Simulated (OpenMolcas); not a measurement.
**Ir⁶⁺ among point charges: CASSCF and CASPT2 levels and susceptibility**

Aim: the splitting of the states of Ir⁶⁺ in the field of 4 point charges, its lowest levels with spin-orbit coupling and its magnetic susceptibility.

Method: state-averaged CASSCF and CASPT2, spin-orbit coupling by RASSI with atomic mean-field integrals. Code: OpenMolcas 26.06.

## (1) What is computed

| Quantity | Value |
| --- | --- |
| Species | Ir⁶⁺ (iridium, Z = 77, 71 electrons) |
| Basis | ANO-RCC-VTZP [8s7p5d3f1g], 84 functions |
| Scalar Hamiltonian | DKH2, point nucleus |
| Inactive shells | 1s 2s 2p 3s 3p 3d 4s 4p 4d 4f 5s 5p |
| Active space | 3 electrons in 5 orbitals (5d) |
| Some configurations of this space | 5d³ |
| Orbitals | optimised for each spin and parity, averaged over all roots |

The outer shells:

5d3
```
5d [↑ ][↑ ][↑ ][  ][  ]
```

The ion sits among 4 point charges of -1.25 e arranged as a tetrahedron (Td), 2.02 Å from the ion.

Each step is its own input file, run in one work folder so that later steps find the files of earlier ones. Labels, J, g values, rates, χT and fits are worked out afterwards by a script from the matrices that RASSI stores.

## (2) Basis and integrals

File a.inp:

```
&GATEWAY
Coord
1

Ir 0.0 0.0 0.0
Basis=ANO-RCC-VTZP
Group=NoSym
NoMove
AngMom=0.0 0.0 0.0
AMFI
XField
4 Angstrom 0
1.166248 1.166248 1.166248 -1.250000
1.166248 -1.166248 -1.166248 -1.250000
-1.166248 1.166248 -1.166248 -1.250000
-1.166248 -1.166248 1.166248 -1.250000
&SEWARD
```

Launch:

```console
OMP_NUM_THREADS=1 MOLCAS_MEM=1689 MOLCAS_PROJECT=a pymolcas a.inp > a.log
```

Standard output:

```text
Basis set label: IR.ANO-RCC...8S7P5D3F1G.

      Electronic valence basis set:
      ------------------
      Associated Effective Charge  77.000000 au
      Associated Actual Charge     77.000000 au
      Nuclear Model: Point charge

      Shell  nPrim  nBasis  Cartesian Spherical Contaminant
         s      24       8        X
         p      21       7        X
         d      15       5                 X
         f      11       3                 X
         g       4       1                 X
                  Relativistic Douglas-Kroll-Hess integrals:
                    - DKH order of Hamiltonian: 2
                    - DKH order of Properties : 0
                  Atomic mean-field integrals
```

## (3) CASSCF: quartets, 10 roots

File a.inp:

```
&RASSCF
FileOrb=start.orb
Symmetry=1
Spin=4
nActEl=3 0 0
Inactive=34
Ras2=5
CIRoot=10 10 1
SDav=10
CIMx=300
Iter=120 100
PrWF=0.3
OrbListing=Nothing
MaxOrb=0
>>> COPY $Project.JobIph JOB001
```

start.orb holds the contracted functions of the basis, ordered by shell, or the orbitals of the step before.

Standard output:

```text
Wave function specifications:
      -----------------------------

      Number of closed shell electrons          68
      Number of electrons in active shells       3
      Max number of holes in RAS1 space          0
      Max nr of electrons in RAS3 space          0
      Number of inactive orbitals               34
      Number of active orbitals                  5
      Number of secondary orbitals              45
      Spin quantum number                      1.5
      State symmetry                             1
Orbital specifications:
      -----------------------

      Symmetry species                           1
                                                 a
      Frozen orbitals                            0
      Inactive orbitals                         34
      Active orbitals                            5
      RAS1 orbitals                              0
      RAS2 orbitals                              5
      RAS3 orbitals                              0
      Secondary orbitals                        45
      Deleted orbitals                           0
      Number of basis functions                 84
      Number of CSFs                            10
      Number of root(s) required                10
      Iter CI   SX   CI       RASSCF       Energy    max ROT     max BLB   max BLB  Level Ln srch  Step   QN
          iter iter root      energy       change     param      element    value   shift minimum  type update
 Nr of preliminary CI iterations:   1
      Total energies have been shifted. Add               -17000.00 au
        1   1    9    0  -809.71752238    0.00E+00   2.57E-01*  33  44 1  4.87E-01*  0.00   0.00    SX    NO
        2   1    9    0  -810.30538810   -5.88E-01* -2.46E-02   25  70 1  1.82E-01*  0.00   0.00    SX    NO
        3   1    8    0  -810.33554674   -3.02E-02* -1.35E-02   25  70 1 -9.73E-02*  0.00   0.00    SX    NO
        4   1    9    0  -810.34240499   -6.86E-03*  7.50E-03   25  70 1  5.67E-02*  0.00   0.00    SX    NO
        5   1    8    0  -810.34480003   -2.40E-03*  3.02E-03   25  70 1 -3.47E-02*  0.00   0.62    QN   YES
        6   1    6    0  -810.34621602   -1.42E-03* -7.77E-05   25  70 1 -9.11E-04*  0.00   1.03    QN   YES
        7   1    4    0  -810.34621696   -9.37E-07* -5.59E-06   31  42 1 -1.13E-05   0.00   1.00    QN   YES
        8   1    3    0  -810.34621696   -1.89E-10  -5.56E-07   31  42 1 -1.84E-06   0.00   1.00    QN   YES
      Convergence after  8 iterations
        9   1    3    0  -810.34621696   -5.46E-11  -5.56E-07   32  36 1  1.64E-07   0.00   1.00    QN   YES
      Natural orbitals and occupation numbers for root  1
      sym 1:   0.971020   0.028980   0.971020   0.028980   1.000000
      Natural orbitals and occupation numbers for root  2
      sym 1:   0.910334   0.910334   0.089666   0.089666   1.000000
      Natural orbitals and occupation numbers for root  3
      sym 1:   0.025302   0.025302   0.974698   0.974698   1.000000
::    RASSCF root number  1 Total energy: -17810.37097120
::    RASSCF root number  2 Total energy: -17810.37097120
::    RASSCF root number  3 Total energy: -17810.37097120
::    RASSCF root number  4 Total energy: -17810.36452088
::    RASSCF root number  5 Total energy: -17810.36452088
::    RASSCF root number  6 Total energy: -17810.36452088
::    RASSCF root number  7 Total energy: -17810.35654616
::    RASSCF root number  8 Total energy: -17810.29971573
::    RASSCF root number  9 Total energy: -17810.29971573
::    RASSCF root number 10 Total energy: -17810.29971573
```

## (4) Reference wave functions, doublets, 40 roots

File a.inp:

```
&RASSCF
FileOrb=start.orb
Symmetry=1
Spin=2
nActEl=3 0 0
Inactive=34
Ras2=5
CIRoot=40 40 1
SDav=40
CIMx=300
Iter=120 100
PrWF=0.3
OrbListing=Nothing
MaxOrb=0
>>> COPY $Project.JobIph JOB002
```

Standard output:

```text
Wave function specifications:
      -----------------------------

      Number of closed shell electrons          68
      Number of electrons in active shells       3
      Max number of holes in RAS1 space          0
      Max nr of electrons in RAS3 space          0
      Number of inactive orbitals               34
      Number of active orbitals                  5
      Number of secondary orbitals              45
      Spin quantum number                      0.5
      State symmetry                             1
Orbital specifications:
      -----------------------

      Symmetry species                           1
                                                 a
      Frozen orbitals                            0
      Inactive orbitals                         34
      Active orbitals                            5
      RAS1 orbitals                              0
      RAS2 orbitals                              5
      RAS3 orbitals                              0
      Secondary orbitals                        45
      Deleted orbitals                           0
      Number of basis functions                 84
      Number of CSFs                            40
      Number of root(s) required                40
      Iter CI   SX   CI       RASSCF       Energy    max ROT     max BLB   max BLB  Level Ln srch  Step   QN
          iter iter root      energy       change     param      element    value   shift minimum  type update
 Nr of preliminary CI iterations:   1
      Total energies have been shifted. Add               -17000.00 au
        1   1    8    0  -810.24298005    0.00E+00  -6.65E-03   36  53 1 -6.50E-03*  0.00   0.00    SX    NO
        2   1    7    0  -810.24324104   -2.61E-04*  7.72E-04   34  47 1 -3.16E-03*  0.00   0.00    SX    NO
        3   1    6    0  -810.24324905   -8.00E-06*  2.97E-04   30  70 1  1.63E-03*  0.00   0.00    SX    NO
        4   1    6    0  -810.24325110   -2.06E-06*  1.42E-04   30  70 1 -9.98E-04*  0.00   0.00    SX    NO
        5   1    6    0  -810.24325186   -7.54E-07*  5.24E-05   30  70 1  6.13E-04*  0.00   0.62    QN   YES
        6   1    3    0  -810.24325230   -4.48E-07*  3.63E-07   31  42 1  7.74E-07   0.00   1.00    QN   YES
        7   1    2    0  -810.24325230    0.00E+00  -2.15E-08   34  47 1 -1.35E-07   0.00   0.33    QN   YES
      Convergence after  7 iterations
        8   1    2    0  -810.24325230   -3.64E-12  -2.15E-08   34  50 1 -2.77E-08   0.00   0.33    QN   YES
      Natural orbitals and occupation numbers for root  1
      sym 1:   1.398512   0.302495   0.222489   0.254103   0.822401
      Natural orbitals and occupation numbers for root  2
      sym 1:   0.296902   0.216896   0.822401   0.265288   1.398512
      Natural orbitals and occupation numbers for root  3
      sym 1:   0.436845   0.494018   0.830038   0.510550   0.728549
::    RASSCF root number  1 Total energy: -17810.29735127
::    RASSCF root number  2 Total energy: -17810.29735127
::    RASSCF root number  3 Total energy: -17810.29522228
::    RASSCF root number  4 Total energy: -17810.29522228
::    RASSCF root number  5 Total energy: -17810.29522228
::    RASSCF root number  6 Total energy: -17810.29405215
::    RASSCF root number  7 Total energy: -17810.29405215
::    RASSCF root number  8 Total energy: -17810.29405215
::    RASSCF root number  9 Total energy: -17810.29133373
::    RASSCF root number 10 Total energy: -17810.27440967
::    RASSCF root number 11 Total energy: -17810.27440967
::    RASSCF root number 12 Total energy: -17810.27440967
::    RASSCF root number 13 Total energy: -17810.27231492
::    RASSCF root number 14 Total energy: -17810.27231492
::    RASSCF root number 15 Total energy: -17810.27231492
::    RASSCF root number 16 Total energy: -17810.27132595
::    RASSCF root number 17 Total energy: -17810.27132595
::    RASSCF root number 18 Total energy: -17810.27132595
::    RASSCF root number 19 Total energy: -17810.27020370
::    RASSCF root number 20 Total energy: -17810.27020370
::    RASSCF root number 21 Total energy: -17810.26513693
::    RASSCF root number 22 Total energy: -17810.26513693
::    RASSCF root number 23 Total energy: -17810.26513693
::    RASSCF root number 24 Total energy: -17810.26066725
::    RASSCF root number 25 Total energy: -17810.26066725
::    RASSCF root number 26 Total energy: -17810.25951536
::    RASSCF root number 27 Total energy: -17810.25951536
::    RASSCF root number 28 Total energy: -17810.25951536
::    RASSCF root number 29 Total energy: -17810.20577539
::    RASSCF root number 30 Total energy: -17810.20577539
```

## (5) State interaction with spin-orbit coupling

File a.inp:

```
&RASSI
NrOfJobIphs=2 10 40
1 2 3 4 5 6 7 8 9 10
1 2 3 4 5 6 7 8 9 10 11 12 13 14 15 16 17 18 19 20 21 22 23 24 25 26 27
28 29 30 31 32 33 34 35 36 37 38 39 40
IphNames
JOB001
JOB002
EJob
SpinOrbit
DIPRint=1.0
SOCoupling=1000.0
Subsets=2
Property=9
'ANGMOM' 1 'ANGMOM' 2 'ANGMOM' 3 'MLTPL  1' 1 'MLTPL  1' 2 'MLTPL  1' 3
'AMFI' 1 'AMFI' 2 'AMFI' 3
SOProperty=3
'ANGMOM' 1 'ANGMOM' 2 'ANGMOM' 3
```

Launch:

```console
OMP_NUM_THREADS=1 MOLCAS_MEM=1689 MOLCAS_PROJECT=a pymolcas a.inp > a.log
```

Standard output:

```text
SPIN-FREE ENERGIES:
  (Shifted by EMIN (a.u.) =     -17810.3709711991)

 SF State       Relative EMIN(au)   Rel lowest level(eV)    D:o, cm**(-1)      L_eff

     1             0.0000000000        0.0000000000              0.0000         3.0
     2             0.0000000000        0.0000000000              0.0000         3.0
     3             0.0000000000        0.0000000000              0.0000         3.0
     4             0.0064503224        0.1755222130           1415.6821         3.0
     5             0.0064503224        0.1755222130           1415.6821         3.0
     6             0.0064503224        0.1755222130           1415.6821         3.0
     7             0.0144250435        0.3925254299           3165.9311         3.0
     8             0.0712554708        1.9389601385          15638.7682         1.0
     9             0.0712554708        1.9389601385          15638.7682         1.0
    10             0.0712554708        1.9389601385          15638.7682         1.0
    11             0.0736199303        2.0033003581          16157.7071         4.0
    12             0.0736199303        2.0033003581          16157.7071         4.0
    13             0.0757489178        2.0612330595          16624.9658         4.0
    14             0.0757489178        2.0612330595          16624.9658         4.0
    15             0.0757489178        2.0612330595          16624.9658         4.0
    16             0.0769190464        2.0930738804          16881.7793         4.1
    17             0.0769190464        2.0930738804          16881.7793         4.1
    18             0.0769190464        2.0930738804          16881.7793         4.1
    19             0.0796374676        2.1670458908          17478.4038         4.0
    20             0.0965615244        2.6275729373          21192.8050         2.9
    21             0.0965615244        2.6275729373          21192.8050         2.9
    22             0.0965615244        2.6275729373          21192.8050         2.9
    23             0.0986562835        2.6845742349          21652.5514         5.0
    24             0.0986562835        2.6845742349          21652.5514         5.0
    25             0.0986562835        2.6845742349          21652.5514         5.0
    26             0.0996452471        2.7114853076          21869.6039         4.8
    27             0.0996452471        2.7114853076          21869.6039         4.8
    28             0.0996452471        2.7114853076          21869.6039         4.8
    29             0.1007674956        2.7420232450          22115.9090         4.9
    30             0.1007674956        2.7420232450          22115.9090         4.9
    31             0.1058342646        2.8798970518          23227.9362         4.0
    32             0.1058342646        2.8798970518          23227.9362         4.0
    33             0.1058342646        2.8798970518          23227.9362         4.0
    34             0.1103039518        3.0015234364          24208.9192         2.2
    35             0.1103039518        3.0015234364          24208.9192         2.2
    36             0.1114558388        3.0328678788          24461.7291         2.5
    37             0.1114558388        3.0328678788          24461.7291         2.5
    38             0.1114558388        3.0328678788          24461.7291         2.5
    39             0.1651958129        4.4952070712          36256.2901         3.0
    40             0.1651958129        4.4952070712          36256.2901         3.0
Eigenvalues of complex Hamiltonian:
   -----------------------------------
  (Shifted by EMIN (a.u.) =     -17810.3709711991)

 SO State       Relative EMIN(au)   Rel lowest level(eV)    D:o, cm**(-1)     J-value

     1            -0.0710962836        0.0000000000              0.0000         1.3
     2            -0.0710962836        0.0000000001              0.0000         1.0
     3            -0.0710962836        0.0000000000              0.0000         1.4
     4            -0.0710962836        0.0000000001              0.0000         1.0
     5            -0.0369385278        0.9294798851           7496.7609         2.0
     6            -0.0369385278        0.9294798851           7496.7609         2.0
     7            -0.0336172033        1.0198577290           8225.7073         1.5
     8            -0.0336172033        1.0198577289           8225.7073         2.3
     9            -0.0336172033        1.0198577289           8225.7073         2.4
    10            -0.0336172033        1.0198577290           8225.7073         1.5
    11            -0.0062287839        1.7651345895          14236.7706         2.8
    12            -0.0062287839        1.7651345895          14236.7706         2.8
    13            -0.0058108827        1.7765062601          14328.4893         2.7
    14            -0.0058108827        1.7765062601          14328.4893         2.7
    15            -0.0058108827        1.7765062600          14328.4893         2.9
    16            -0.0058108827        1.7765062600          14328.4893         2.9
    17            -0.0049594005        1.7996762701          14515.3680         2.8
    18            -0.0049594005        1.7996762701          14515.3680         2.8
    19             0.0107262863        2.2265055525          17957.9784         3.6
    20             0.0107262863        2.2265055525          17957.9784         3.6
    21             0.0108991520        2.2312094688          17995.9180         2.8
    22             0.0108991520        2.2312094688          17995.9180         2.8
    23             0.0108991520        2.2312094687          17995.9180         3.6
    24             0.0108991520        2.2312094687          17995.9180         3.5
    25             0.0156193875        2.3596536206          19031.8900         3.4
    26             0.0156193875        2.3596536206          19031.8900         3.4
    27             0.0156193876        2.3596536207          19031.8900         3.4
    28             0.0156193876        2.3596536207          19031.8900         3.4
    29             0.0176592471        2.4151610264          19479.5874         2.1
    30             0.0176592471        2.4151610264          19479.5874         2.2
    31             0.0176592471        2.4151610264          19479.5874         2.2
    32             0.0176592471        2.4151610264          19479.5874         2.1
    33             0.0293764845        2.7340032985          22051.2237         0.5
    34             0.0293764845        2.7340032985          22051.2237         0.5
    35             0.0602236058        3.5733962328          28821.3843         2.8
    36             0.0602236058        3.5733962328          28821.3843         2.8
    37             0.0604138003        3.5785716873          28863.1272         3.0
    38             0.0604138003        3.5785716873          28863.1272         3.0
    39             0.0604138003        3.5785716874          28863.1272         2.9
    40             0.0604138003        3.5785716874          28863.1272         2.9
    41             0.0624147610        3.6330206034          29302.2873         3.0
Weights of the five most important spin-orbit-free states for each spin-orbit state.

 SO State  Total energy (au)           Spin-free states, spin, and weights
 -------------------------------------------------------------------------------------------------------
    1        -0.071096       3 1.5  0.1740    1 1.5  0.1675    6 1.5  0.1458    5 1.5  0.1324    2 1.5  0.0813
    2        -0.071096       2 1.5  0.2019    4 1.5  0.1665    1 1.5  0.1140    3 1.5  0.1069    5 1.5  0.0868
    3        -0.071096       3 1.5  0.1770    1 1.5  0.1724    6 1.5  0.1409    5 1.5  0.1327    7 1.5  0.0795
    4        -0.071096       2 1.5  0.2071    4 1.5  0.1664    1 1.5  0.1098    3 1.5  0.1059    5 1.5  0.0857
    5        -0.036939       3 1.5  0.2275    1 1.5  0.2275    2 1.5  0.2275    6 1.5  0.0891    5 1.5  0.0891
    6        -0.036939       3 1.5  0.2275    1 1.5  0.2275    2 1.5  0.2275    6 1.5  0.0891    5 1.5  0.0891
    7        -0.033617       6 1.5  0.1949    7 1.5  0.1700    5 1.5  0.1578    2 1.5  0.1245    3 1.5  0.1176
    8        -0.033617       4 1.5  0.1993    7 1.5  0.1700    5 1.5  0.1490    1 1.5  0.1372    6 1.5  0.1119
    9        -0.033617       4 1.5  0.2023    7 1.5  0.1700    5 1.5  0.1371    1 1.5  0.1314    6 1.5  0.1207
   10        -0.033617       6 1.5  0.1860    7 1.5  0.1700    5 1.5  0.1697    2 1.5  0.1204    3 1.5  0.1160
   11        -0.006229       6 1.5  0.2026    5 1.5  0.2026    4 1.5  0.2026    3 1.5  0.0800    2 1.5  0.0800
   12        -0.006229       6 1.5  0.2026    5 1.5  0.2026    4 1.5  0.2026    3 1.5  0.0800    2 1.5  0.0800
```

These steps took 13 s in all on 1 thread of Arm Neoverse V2, shared host.

States without spin-orbit coupling:

```csv
state,degeneracy,E (cm-1),free-ion L (%)
4T1,3,0,F (100)
4T2,3,1416,F (100)
4A2,1,3166,F (100)
4T1,3,15639,P (100)
2E,2,16158,G (85)
2T2,3,16625,G (98)
2T1,3,16882,G (93)
2A1,1,17478,G (100)
2T1,3,21193,P (66)
2T1,3,21653,H (96)
2T2,3,21870,H (89)
2E,2,22116,H (88)
2T1,3,23228,H (64)
2E,2,24209,D (95)
2T2,3,24462,D (89)
2T1,3,36256,F (99)
2T2,3,36402,F (100)
2A2,1,36838,F (100)
2T2,3,57172,D (100)
2E,2,57368,D (100)
```

With spin-orbit coupling:

```tsv
E (cm-1)	Degeneracy	Label	2S+1	g
0.0	4	Γ8	4	
7497	2	Γ7	4	1.89 1.89 1.89
8226	4	Γ8	4	
14237	2	Γ7	4	3.70 3.70 3.70
14328	4	Γ8	4	
14515	2	Γ6	4	2.56 2.56 2.56
17958	2	Γ6	4	4.25 4.25 4.25
17996	4	Γ8	4	
19032	4	Γ8	4	
19480	4	Γ8	4	
22051	2	Γ6	4	2.13 2.13 2.13
28821	2	Γ7	2	2.85 2.85 2.85
28863	4	Γ8	2	
29302	2	Γ6	2	1.16 1.16 1.16
30073	4	Γ8	2	
30252	2	Γ6	2	2.88 2.88 2.88
30810	4	Γ8	2	
31603	2	Γ7	4	2.59 2.59 2.59
31647	4	Γ8	4	
36076	4	Γ8	2	
38017	2	Γ6	2	1.22 1.22 1.22
39929	2	Γ6	2	3.95 3.95 3.95
39935	4	Γ8	2	
40489	2	Γ7	2	3.94 3.94 3.94
```

Principal g values are given for doublets only; a zero marks a field direction without first-order Zeeman splitting.

Powder χT (cm³ K/mol): 0.11 at 2 K, 0.11 at 5 K, 0.11 at 10 K, 0.11 at 20 K, 0.11 at 50 K, 0.11 at 100 K, 0.11 at 150 K, 0.12 at 200 K, 0.12 at 250 K, 0.12 at 300 K.

A ligand-field fit to the states below 45000 cm-1 gives 10Dq = -1759 cm-1, B = 965 cm-1 and C = 4046 cm-1 (C/B = 4.19), with a deviation of 26 cm-1.

(Continued in part 2 of 2.)
